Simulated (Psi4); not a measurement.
# HI (SMILES I): a chain of runs

Aim: a structure relaxation (r2SCAN/3-21G), then vibrational wavenumbers of HI. Input form: a Python script.

Program for the calculation: Psi4 1.11.

**Measured values to compare with.**

From NIST CCCBDB, for the gas: dipole moment 0.45 D.

Huber and Herzberg, Constants of Diatomic Molecules quotes, for the gas: bond length 1.60916 Å; harmonic wavenumber 2309.01 cm⁻¹.

The results are compared with them further down.

## Step 1: The system as given

The species is HI (2 atoms), meant as a singlet with charge 0. As SMILES, `I`. The coordinates come from a PBE0-D4/def2-TZVP relaxation. The run starts from this shape.

Bond lengths: I1–H2 1.610 Å.

## Step 2: A structure relaxation at r2SCAN/3-21G (run 1)

File hi.py:

```python
import psi4

psi4.set_memory('1600 MB')
psi4.set_num_threads(1)
psi4.set_output_file('psi4.out', False)

geom = psi4.geometry("""
I     -0.683900     0.245800    -0.346200
H      0.683900    -0.245800     0.346200
""")

psi4.set_options({
    'basis': '3-21G',
    'geom_maxiter': 60,
    'scf_type': 'pk',
})

e_tot = psi4.optimize("R2SCAN", molecule=geom)
print('E =', round(e_tot, 9))
print(geom.to_string(dtype='xyz', units='Angstrom'))
```

Command:

```sh
$ python hi.py
```

psi4.out:

```text
[...]
  Running in c2v symmetry.
[...]
  Nuclear repulsion =   17.420572468940840
[...]
  Multiplicity = 1
[...]
  Nalpha       = 27
  Nbeta        = 27
[...]
    Number of basis functions: 35
[...]
   @RKS iter   1: -6890.94295793721903   -2.01985e+00   1.65360e-02 DIIS/ADIIS
[...]
   @RKS iter   5: -6890.98983011989094    9.09495e-13   6.23405e-09 DIIS
[...]
    Orbital Energies [Eh]
    ---------------------
    Doubly Occupied:
       1A1  -1158.346141     2A1  -175.264511     3A1  -164.003978
       1B2  -164.001798     1B1  -164.001798     4A1   -35.616932
       5A1   -30.760260     2B1   -30.753584     2B2   -30.753584
       6A1   -22.654975     3B2   -22.653137     3B1   -22.653137
       1A2   -22.648748     7A1   -22.648748     8A1    -6.310274
       9A1    -4.619153     4B2    -4.600860     4B1    -4.600860
      10A1    -2.005736     5B1    -1.999439     5B2    -1.999439
       2A2    -1.984805    11A1    -1.984805    12A1    -0.643780
      13A1    -0.385238     6B1    -0.252957     6B2    -0.252957
[...]
  @RKS Final Energy: -6890.98983011989094
   => Energetics <=
    Nuclear Repulsion Energy =             16.9464617228319057
    One-Electron Energy =               -9511.8458453813618689
    Two-Electron Energy =                2780.3959681593269124
    DFT Exchange-Correlation Energy =    -176.4864146206874977
    Empirical Dispersion Energy =           0.0000000000000000
    VV10 Nonlocal Energy =                  0.0000000000000000
    Total Energy =                      -6890.9898301198909394
[...]
 Multipole Moments:
 ------------------------------------------------------------------------------------
     Multipole            Electronic (a.u.)      Nuclear  (a.u.)        Total (a.u.)
 ------------------------------------------------------------------------------------
 L = 1.  Multiply by 2.5417464519 to convert [e a0] to [Debye]
 Dipole X            :          0.0000000            0.0000000            0.0000000
 Dipole Y            :          0.0000000           -0.0000000           -0.0000000
 Dipole Z            :         -1.4023521            1.7968477            0.3944956
 Magnitude           :                                                    0.3944956
[...]
  -Total Gradient:
     Atom            X                  Y                   Z
    ------   -----------------  -----------------  -----------------
       1       -0.000000000000     0.000000000000    -0.002143660370
       2        0.000000000000    -0.000000000000    -0.001977173726
[...]
    Final optimized geometry and variables:
    Molecular point group: c2v
    Full point group: C_inf_v
    Geometry (in Angstrom), charge = 0, multiplicity = 1:
    I            0.000000000000     0.000000000000    -0.013039796409
    H           -0.000000000000     0.000000000000     1.641960086411
[...]
```

Standard output:

```text
Optimizer: Optimization complete!
E = -6890.98983012
2
0 1 HI
I                     0.000000000000     0.000000000000    -0.013039796409
H                     0.000000000000     0.000000000000     1.641960086411
```

Run time: 7.8 s. Hardware: 1 thread of Intel Xeon Platinum 8488C (Sapphire Rapids), shared host; peak memory 0.3 GiB.

The path in brief:

```csv
step,energy from the first frame kept (eV),largest force (eV/Å)
0,0.0000,0.9650
1,-0.0212,0.4957
2,-0.0235,0.1485
3,-0.0234,0.1102
```

After the run. Bond lengths: I1–H2 1.655 Å.

## Step 3: The harmonic vibrations at r2SCAN/3-21G (run 2)

File job.py:

```python
import psi4

psi4.set_memory('1600 MB')
psi4.set_num_threads(1)
psi4.set_output_file('output.dat', False)

geom = psi4.geometry("""
I     -0.684202     0.245908    -0.346353
H      0.721865    -0.259445     0.365419
symmetry c1
""")

psi4.set_options({
    'reference': 'rks',
    't': 600.0,
    'scf_type': 'pk',
    'rotational_symmetry_number': 1,
})

E = psi4.frequencies('r2scan/3-21G')
print(f'total energy {E:.8f} hartree = {E * 27.211386:.5f} eV')
for k in ('ZPVE', 'ENTHALPY', 'GIBBS FREE ENERGY'):
    print(f'{k}: {psi4.variable(k):.8f} Eh')
for k, v in sorted(psi4.core.scalar_variables().items()):
    print(f'{k:45s} {v:18.10f}')
```

Command:

```sh
$ python job.py
```

output.dat, shortened:

```text
[...]
  Running in c1 symmetry.
[...]
  Nuclear repulsion =   16.946459152283641
[...]
  Multiplicity = 1
[...]
  Nalpha       = 27
  Nbeta        = 27
[...]
    Number of basis functions: 35
[...]
   @RKS iter   1: -6890.94256443085214   -2.04475e+00   1.02123e-02 ADIIS/DIIS
[...]
   @RKS iter   8: -6890.98981799700596   -4.54747e-12   2.94040e-09 DIIS
[...]
  @RKS Final Energy: -6890.98981799700596
   => Energetics <=
    Nuclear Repulsion Energy =             16.9735967937493371
    One-Electron Energy =               -9511.9012097693557735
    Two-Electron Energy =                2780.4248774601469449
    DFT Exchange-Correlation Energy =    -176.4870824815465369
    Empirical Dispersion Energy =           0.0000000000000000
    VV10 Nonlocal Energy =                  0.0000000000000000
    Total Energy =                      -6890.9898179970059573
[...]
 Multipole Moments:
 ------------------------------------------------------------------------------------
     Multipole            Electronic (a.u.)      Nuclear  (a.u.)        Total (a.u.)
 ------------------------------------------------------------------------------------
 L = 1.  Multiply by 2.5417464519 to convert [e a0] to [Debye]
 Dipole X            :          0.0000000           -0.0000000            0.0000000
 Dipole Y            :          0.0000000            0.0000000            0.0000000
 Dipole Z            :         -1.3986541            1.7939752            0.3953211
 Magnitude           :                                                    0.3953211
[...]
  -Total Gradient:
     Atom            X                  Y                   Z
    ------   -----------------  -----------------  -----------------
       1       -0.000000000002     0.000000000001    -0.001238631289
       2        0.000000000000     0.000000000000    -0.002870586093
[...]
  ==> Harmonic Vibrational Analysis <==
[...]
  Freq [cm^-1]                2166.6074
[...]
  IR activ [km/mol]            26.4250
[...]
  Total E_0, Enthalpy at 0 [K]                                                        -6890.98489423 [Eh]
[...]
  Total H, Enthalpy at  600.00 [K]                                                    -6890.97818891 [Eh]
[...]
  Total G, Gibbs energy at  600.00 [K]                                                -6891.03016539 [Eh]
[...]
```

The script printed:

```text
total energy -6890.98983012 hartree = -187513.38419 eV
ZPVE: 0.00493589 Eh
ENTHALPY: -6890.97818891 Eh
GIBBS FREE ENERGY: -6891.03016539 Eh
CURRENT ENERGY                                  -6890.9898301208
CURRENT REFERENCE ENERGY                        -6890.9898301208
DD SOLVATION ENERGY                                 0.0000000000
DFT FUNCTIONAL TOTAL ENERGY                     -6890.9898301208
DFT TOTAL ENERGY                                -6890.9898301208
DFT VV10 ENERGY                                     0.0000000000
DFT XC ENERGY                                    -176.4864144021
ENTHALPY                                        -6890.9781889121
ENTHALPY CORRECTION                                 0.0116412088
FINDIF NUMBER                                       7.0000000000
GIBBS FREE ENERGY                               -6891.0301653902
GIBBS FREE ENERGY CORRECTION                       -0.0403352694
GRID ELECTRONS ALPHA                               26.9999988985
GRID ELECTRONS BETA                                26.9999988985
GRID ELECTRONS TOTAL                               53.9999977970
NUCLEAR REPULSION ENERGY                           16.9464591523
ONE-ELECTRON ENERGY                             -9511.8458333499
PCM POLARIZATION ENERGY                             0.0000000000
PE ENERGY                                           0.0000000000
SCF ITERATION ENERGY                            -6890.9898301208
SCF ITERATIONS                                      8.0000000000
SCF TOTAL ENERGY                                -6890.9898301208
THERMAL ENERGY                                  -6890.9800889984
THERMAL ENERGY CORRECTION                           0.0097411225
TWO-ELECTRON ENERGY                              2780.3959584788
ZERO K ENTHALPY                                 -6890.9848942261
ZPVE                                                0.0049358948
```

Run time: 14 s. Hardware: 1 thread of Intel Xeon Platinum 8488C (Sapphire Rapids), shared host; peak memory 0.29 GiB.

## Step 4: Outcome

| quantity | value |
| --- | --- |
| run 1, r2SCAN/3-21G: total energy at the end | -6890.98983 Eh |
| run 1, r2SCAN/3-21G: dipole moment | 1.00 D |
| run 1, r2SCAN/3-21G: HOMO energy | -6.88 eV |
| run 1, r2SCAN/3-21G: LUMO energy | -1.38 eV |
| run 1, r2SCAN/3-21G: HOMO–LUMO gap | 5.50 eV |
| run 1, r2SCAN/3-21G: bond length | 1.655 Å |
| run 2, r2SCAN/3-21G: harmonic wavenumber | 2167 cm⁻¹ |
| run 2, r2SCAN/3-21G: zero-point energy | 13.0 kJ/mol |
| run 2, r2SCAN/3-21G: ideal-gas entropy at 600 K (symmetry number 1 as used) | 54.4 cal/(mol K) |

In words: The optimisation (run 1, r2SCAN/3-21G) took 4 steps and changed the energy by -0.023 eV. Relativity is left out (run 1, r2SCAN/3-21G) although the molecule holds a heavy atom. The one mode (run 2, r2SCAN/3-21G) is real, so the shape is a minimum at this level. Relativity is left out (run 2, r2SCAN/3-21G) although the molecule holds a heavy atom. The measured dipole moment is 0.45 D (NIST CCCBDB); the computed value is 0.55 D (123 %) too high. Experiment gives 2309 cm⁻¹ for the harmonic wavenumber (Huber and Herzberg, Constants of Diatomic Molecules), so the computed value is 142 cm⁻¹ (6 %) too low.
